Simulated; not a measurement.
# BeAs+ (triplet): from Hartree-Fock to the top rungs at distance As1–Be2 = 3.468 Å, cc-pVDZ, part 2 of 2

Gaussian basis; cc-pVDZ, core rule «outside noble gas», up to 15 orbitals frozen.

## (7) CCSDT(Q) on ROHF

Input file in.yaml:

```yaml
crystal:
  periodic: [false, false, false]
  atoms:
    - {symbol: As, position_ang: [0.000000, 0.000000, 0.000000]}
    - {symbol: Be, position_ang: [0.000000, 0.000000, 3.468000]}
basis:
  gaussian: {orbitals: cc-pVDZ}
total_charge: 1
magnetization: {spin_polarized: false, initial_magnetization: 2}
correlation: {method: ccsdt_q, electrons: outside_noble_gas}
```

Started as:

```
$ dft run in.yaml --threads 1 --pin off --events-out ev --progress --plain --max-ram 2393MiB
```

What it wrote, shortened:

```text
Functional definition: HF
  name "HF"
  cite "Fock, Z. Phys. 61, 126 (1930) doi:10.1007/BF01340294"
  parent pbe
[...]
751 factors; integrals over basis functions are off by at most 2.0e-7 eV
[...]
mean field -61182.81742641 eV, -2248.4270692173 hartree, gradient 1.8e-6 eV, S^2 2.000000; 13 other end points of the search recorded, 0 dependent functions left out
[...]
determinant -61182.81742641 eV, -2248.4270692173 hartree, with singles and doubles -61185.93161894 eV, -2248.5415136821 hartree
determinant -61182.05225891 eV, -2248.3989498305 hartree, with singles and doubles -61185.07803409 eV, -2248.5101450172 hartree
determinant -61182.04292778 eV, -2248.3986069179 hartree, with singles and doubles -61185.05897808 eV, -2248.5094447220 hartree
determinant -61181.04512933 eV, -2248.3619385012 hartree, with singles and doubles -61183.47683330 eV, -2248.4513019738 hartree
[...]
determinant -61182.36792443 eV, -2248.4105503243 hartree, with singles and doubles -61185.91250273 eV, -2248.5408111744 hartree
determinant -61182.36792443 eV, -2248.4105503243 hartree, with singles and doubles -61185.91569295 eV, -2248.5409284126 hartree
determinant -61182.81742641 eV, -2248.4270692173 hartree, with singles and doubles -61185.93009278 eV, -2248.5414575968 hartree
unrestricted determinant -61183.73273017 eV, -2248.4607060103 hartree, S^2 2.8251
15 core orbitals not correlated: weight in the atoms' cores, before any rotation towards them, 1.000 or more for the frozen orbitals, at most 0.000 for the correlated occupied ones
reference -61182.81742641 eV, -2248.4270692173 hartree; 4, 2 occupied and 22, 24 virtual orbitals, 751 factors
second order -2.14108304 eV of doubles, -0.07711870 eV of singles
cycle   1  -2.72723250 eV  change   -5.1e-1 eV  update   1.1e-1
[...]
cycle  30  -3.25278068 eV  change    4.2e-8 eV  update   3.7e-7
perturbative correction -0.00682209 eV, -0.0002507073 hartree
Total energy: -61186.07702919 eV, -2248.5468574100 hartree
```

It took 8 s on 1 thread of Arm Neoverse V2, shared host.

From the report: correlation -3.2596 eV; T1 0.090; largest double amplitude 0.27.

## (8) CCSDT(Q) on UHF

in.yaml: that of step 7 with these lines changed.

```diff
@@ -8,3 +8,3 @@
 total_charge: 1
-magnetization: {spin_polarized: false, initial_magnetization: 2}
+magnetization: {spin_polarized: true, initial_magnetization: 2}
 correlation: {method: ccsdt_q, electrons: outside_noble_gas}
```

Same command.

What it wrote, shortened:

```text
Functional definition: HF
  name "HF"
  cite "Fock, Z. Phys. 61, 126 (1930) doi:10.1007/BF01340294"
  parent pbe
[...]
751 factors; integrals over basis functions are off by at most 2.0e-7 eV
[...]
mean field -61183.73273017 eV, -2248.4607060103 hartree, gradient 2.1e-6 eV, S^2 2.825055; 16 other end points of the search recorded, 0 dependent functions left out
determinant -61183.73273017 eV, -2248.4607060103 hartree, with singles and doubles -61185.93355925 eV, -2248.5415849873 hartree
determinant -61183.12530763 eV, -2248.4383836435 hartree, with singles and doubles -61185.64435350 eV, -2248.5309568719 hartree
determinant -61182.59011302 eV, -2248.4187156043 hartree, with singles and doubles -61184.68004481 eV, -2248.4955191811 hartree
determinant -61182.47761587 eV, -2248.4145814105 hartree, with singles and doubles -61185.09608918 eV, -2248.5108085295 hartree
[...]
determinant -61183.12530763 eV, -2248.4383836435 hartree, with singles and doubles -61185.80158073 eV, -2248.5367348658 hartree
determinant -61182.90953771 eV, -2248.4304542452 hartree, with singles and doubles -61185.91926987 eV, -2248.5410598621 hartree
determinant -61182.90953771 eV, -2248.4304542452 hartree, with singles and doubles -61185.92961457 eV, -2248.5414400229 hartree
15 core orbitals not correlated: weight in the atoms' cores, before any rotation towards them, 1.000 or more for the frozen orbitals, at most 0.000 for the correlated occupied ones
reference -61183.73273017 eV, -2248.4607060103 hartree; 4, 2 occupied and 22, 24 virtual orbitals, 751 factors
second order -1.63091805 eV of doubles, -0.00000000 eV of singles
cycle   1  -1.98455042 eV  change   -3.5e-1 eV  update   5.9e-2
[...]
cycle   3  -2.34793570 eV  change   -7.1e-9 eV  update   7.1e-7
perturbative correction -0.00552411 eV, -0.0002030074 hartree
Total energy: -61186.08618999 eV, -2248.5471940633 hartree
```

It took 16 s on 1 thread of Arm Neoverse V2, shared host.

From the report: ⟨S²⟩ of the determinant 2.825 (pure triplet: 2.00); correlation -2.3535 eV; T1 0.104; largest double amplitude 0.23. The determinant is far from a pure spin state, so its energy mixes those of several spin states (harmless only where they are near-degenerate, as at dissociation).

## (9) CASSCF and MRCISD+Q, 4 electrons in 4 orbitals

Input file in.yaml:

```yaml
crystal:
  periodic: [false, false, false]
  atoms:
    - {symbol: As, position_ang: [0.000000, 0.000000, 0.000000]}
    - {symbol: Be, position_ang: [0.000000, 0.000000, 3.468000]}
basis:
  gaussian: {orbitals: cc-pVDZ}
total_charge: 1
magnetization: {spin_polarized: false, initial_magnetization: 2}
correlation: {method: fic_mrcisd_q, electrons: outside_noble_gas, active_space: {window: {electrons: 4, orbitals: 4}}}
```

The command is unchanged.

What it wrote, shortened:

```text
Functional definition: HF
  name "HF"
  cite "Fock, Z. Phys. 61, 126 (1930) doi:10.1007/BF01340294"
  parent pbe
[...]
459 factors; integrals over basis functions are off by at most 7.4e-4 eV
[...]
mean field -61182.81742352 eV, -2248.4270691111 hartree, gradient 9.4e-6 eV, S^2 2.000000; 9 other end points of the search recorded, 0 dependent functions left out
reference -61182.81742352 eV, -2248.4270691111 hartree; 19, 17 occupied and 22, 24 virtual orbitals, 459 factors
state -61183.81701206 eV, -2248.4638033124 hartree
contracted CI cycle   1: correlation 0.00000000 eV, 0.0000000000 hartree, residual 8.95e0 eV
contracted CI cycle   2: correlation -2.05432425 eV, -0.0754950239 hartree, residual 1.14e0 eV
contracted CI cycle   3: correlation -2.09843692 eV, -0.0771161343 hartree, residual 3.84e-1 eV
contracted CI cycle   4: correlation -2.10378382 eV, -0.0773126293 hartree, residual 1.51e-1 eV
contracted CI cycle   5: correlation -2.10447327 eV, -0.0773379662 hartree, residual 4.70e-2 eV
contracted CI cycle   6: correlation -2.10454518 eV, -0.0773406089 hartree, residual 1.84e-2 eV
contracted CI cycle   7: correlation -2.10455555 eV, -0.0773409900 hartree, residual 6.43e-3 eV
contracted CI cycle   8: correlation -2.10455706 eV, -0.0773410455 hartree, residual 2.57e-3 eV
contracted CI cycle   9: correlation -2.10455730 eV, -0.0773410541 hartree, residual 1.00e-3 eV
state -61183.81701206 eV, -2248.4638033124 hartree; corrected -61186.05505804 eV, -2248.5460499854 hartree
Total energy: -61186.05505804 eV, -2248.5460499854 hartree
```

It took 1.6 s on 1 thread of Arm Neoverse V2, shared host.

From the report: 10 determinants; active occupations 1.58, 1.00, 1.00, 0.42.

## (10) CASSCF and NEVPT2, 4 electrons in 4 orbitals

in.yaml: that of step 9 with these lines changed.

```diff
@@ -9,2 +9,2 @@
 magnetization: {spin_polarized: false, initial_magnetization: 2}
-correlation: {method: fic_mrcisd_q, electrons: outside_noble_gas, active_space: {window: {electrons: 4, orbitals: 4}}}
+correlation: {method: sc_nevpt2, electrons: outside_noble_gas, active_space: {window: {electrons: 4, orbitals: 4}}}
```

The command is unchanged.

What it wrote, shortened:

```text
Functional definition: HF
  name "HF"
  cite "Fock, Z. Phys. 61, 126 (1930) doi:10.1007/BF01340294"
  parent pbe
[...]
459 factors; integrals over basis functions are off by at most 7.4e-4 eV
[...]
mean field -61182.81742352 eV, -2248.4270691111 hartree, gradient 9.4e-6 eV, S^2 2.000000; 9 other end points of the search recorded, 0 dependent functions left out
reference -61182.81742352 eV, -2248.4270691111 hartree; 19, 17 occupied and 22, 24 virtual orbitals, 459 factors
state -61183.81701206 eV, -2248.4638033124 hartree
state -61183.81701206 eV, -2248.4638033124 hartree; corrected -61185.49670668 eV, -2248.5255309514 hartree
Total energy: -61185.49670668 eV, -2248.5255309514 hartree
```

It took 1.4 s on 1 thread of Arm Neoverse V2, shared host.

From the report: 10 determinants; active occupations 1.58, 1.00, 1.00, 0.42.

## (11) Full CI

in.yaml: that of step 10 with these lines changed.

```diff
@@ -9,2 +9,2 @@
 magnetization: {spin_polarized: false, initial_magnetization: 2}
-correlation: {method: sc_nevpt2, electrons: outside_noble_gas, active_space: {window: {electrons: 4, orbitals: 4}}}
+correlation: {method: fci, electrons: outside_noble_gas}
```

The command is unchanged.

What it wrote, shortened:

```text
Functional definition: HF
  name "HF"
  cite "Fock, Z. Phys. 61, 126 (1930) doi:10.1007/BF01340294"
  parent pbe
[...]
751 factors; integrals over basis functions are off by at most 2.0e-7 eV
[...]
mean field -61182.81742641 eV, -2248.4270692173 hartree, gradient 1.8e-6 eV, S^2 2.000000; 9 other end points of the search recorded, 0 dependent functions left out
determinant -61182.81742641 eV, -2248.4270692173 hartree, with singles and doubles -61185.93145809 eV, -2248.5415077708 hartree
determinant -61182.05225891 eV, -2248.3989498305 hartree, with singles and doubles -61185.07781196 eV, -2248.5101368542 hartree
unrestricted determinant -61183.73273017 eV, -2248.4607060103 hartree, S^2 2.8251
15 core orbitals not correlated: weight in the atoms' cores, before any rotation towards them, 1.000 or more for the frozen orbitals, at most 0.000 for the correlated occupied ones
reference -61182.81742641 eV, -2248.4270692173 hartree; 4, 2 occupied and 22, 24 virtual orbitals, 751 factors
state -61186.07830841 eV, -2248.5469044206 hartree
Total energy: -61186.07830841 eV, -2248.5469044206 hartree
```

It took 13 s on 1 thread of Arm Neoverse V2, shared host; peak memory 0.25 GiB.

From the report: 1,689,344 determinants, symmetry A2.

## (12) Natural occupations

Natural occupations of the FCI state about the gap (report; correlated orbitals 1 to 10): 1.946, 1.684, 0.990, 0.990, 0.273, 0.021, 0.018, 0.018, 0.010, 0.010. The count of effectively unpaired electrons, Σ n²(2 − n)², is 2.52; a single determinant of this spin has 2.

## (13) All levels against the top one

The yardstick is full CI for this spin, exact in this basis with these frozen cores. Rows without a time come out of other runs: HF, MP2 and CCSD of CCSD(T), CCSDT of CCSDT(Q), CASSCF and MRCISD of the multireference runs. The times of RCCSD(T), UCCSD(T) include forces.

Differences are taken before rounding.

| method | energy from the lowest RHF (kJ/mol) | from FCI (kJ/mol) | time |
| --- | --- | --- | --- |
| RHF | 0.0 | +314.6 |  |
| UHF | -88.3 | +226.3 |  |
| RMP2 | -214.0 | +100.6 |  |
| UMP2 | -245.7 | +69.0 |  |
| CISD | -282.8 | +31.8 | 1.4 s |
| RCCSD | -300.3 | +14.3 |  |
| UCCSD | -303.4 | +11.2 |  |
| RCCSD(T) | -310.2 | +4.4 | 4.7 s |
| UCCSD(T) | -309.8 | +4.8 | 6 s |
| BCCD(T) | -309.6 | +5.0 | 4.3 s |
| RCCSDT | -313.8 | +0.8 |  |
| UCCSDT | -314.9 | -0.2 |  |
| RCCSDT(Q) | -314.5 | +0.1 | 8 s |
| UCCSDT(Q) | -315.4 | -0.8 | 16 s |
| CASSCF pair | -96.4 | +218.2 |  |
| NEVPT2 pair | -258.5 | +56.1 | 1.4 s |
| MRCISD pair | -299.5 | +15.1 |  |
| MRCISD+Q pair | -312.4 | +2.2 | 1.6 s |
| FCI | -314.6 | 0 | 13 s |

Among the levels timed on like hardware and quicker than the yardstick, those that no quicker one beats, quickest first: NEVPT2 pair (1.4 s, +56.1 kJ/mol); CISD (1.4 s, +31.8 kJ/mol); MRCISD+Q pair (1.6 s, +2.2 kJ/mol); RCCSDT(Q) (8 s, +0.1 kJ/mol).

## (14) Results

This closing draws on all 2 parts.

| quantity | value |
| --- | --- |
| FCI below the RHF energy | -3.2609 eV |
| RMP2 from FCI | +100.6 kJ/mol |
| UMP2 from FCI | +69.0 kJ/mol |
| RCCSD from FCI | +14.3 kJ/mol |
| RCCSD(T) from FCI | +4.4 kJ/mol |
| UCCSD(T) from FCI | +4.8 kJ/mol |
| RCCSDT(Q) from FCI | +0.1 kJ/mol |
| UCCSDT(Q) from FCI | -0.8 kJ/mol |
| NEVPT2 pair from FCI | +56.1 kJ/mol |
| MRCISD+Q pair from FCI | +2.2 kJ/mol |
| levels within 1 kcal/mol (43 meV) | RCCSDT, UCCSDT, RCCSDT(Q), UCCSDT(Q), MRCISD+Q pair |
| T1 diagnostic | 0.104 |
| effectively unpaired electrons | 2.52 |

RCCSD(T) misses by +4.4 kJ/mol, 1.4 % of the correlation energy. UCCSDT, UCCSDT(Q) fall below full CI: unrestricted runs freeze a spin-polarised core, another one than full CI's, and coupled cluster isn't variational. The occupations show some static correlation. Of the multireference levels listed MRCISD+Q pair comes nearest in total energy (+2.2 kJ/mol), which doesn't show that its space is the better one. These misses are within one basis, not against nature; the frozen cores of restricted and unrestricted runs differ, which can shift their rows.

For cost: RCCSDT(Q) gets within 0.1 kJ/mol in 8 s, where FCI took 13 s; the quickest level in the cost chart, NEVPT2 pair, takes 1.4 s and misses by 56.1 kJ/mol.
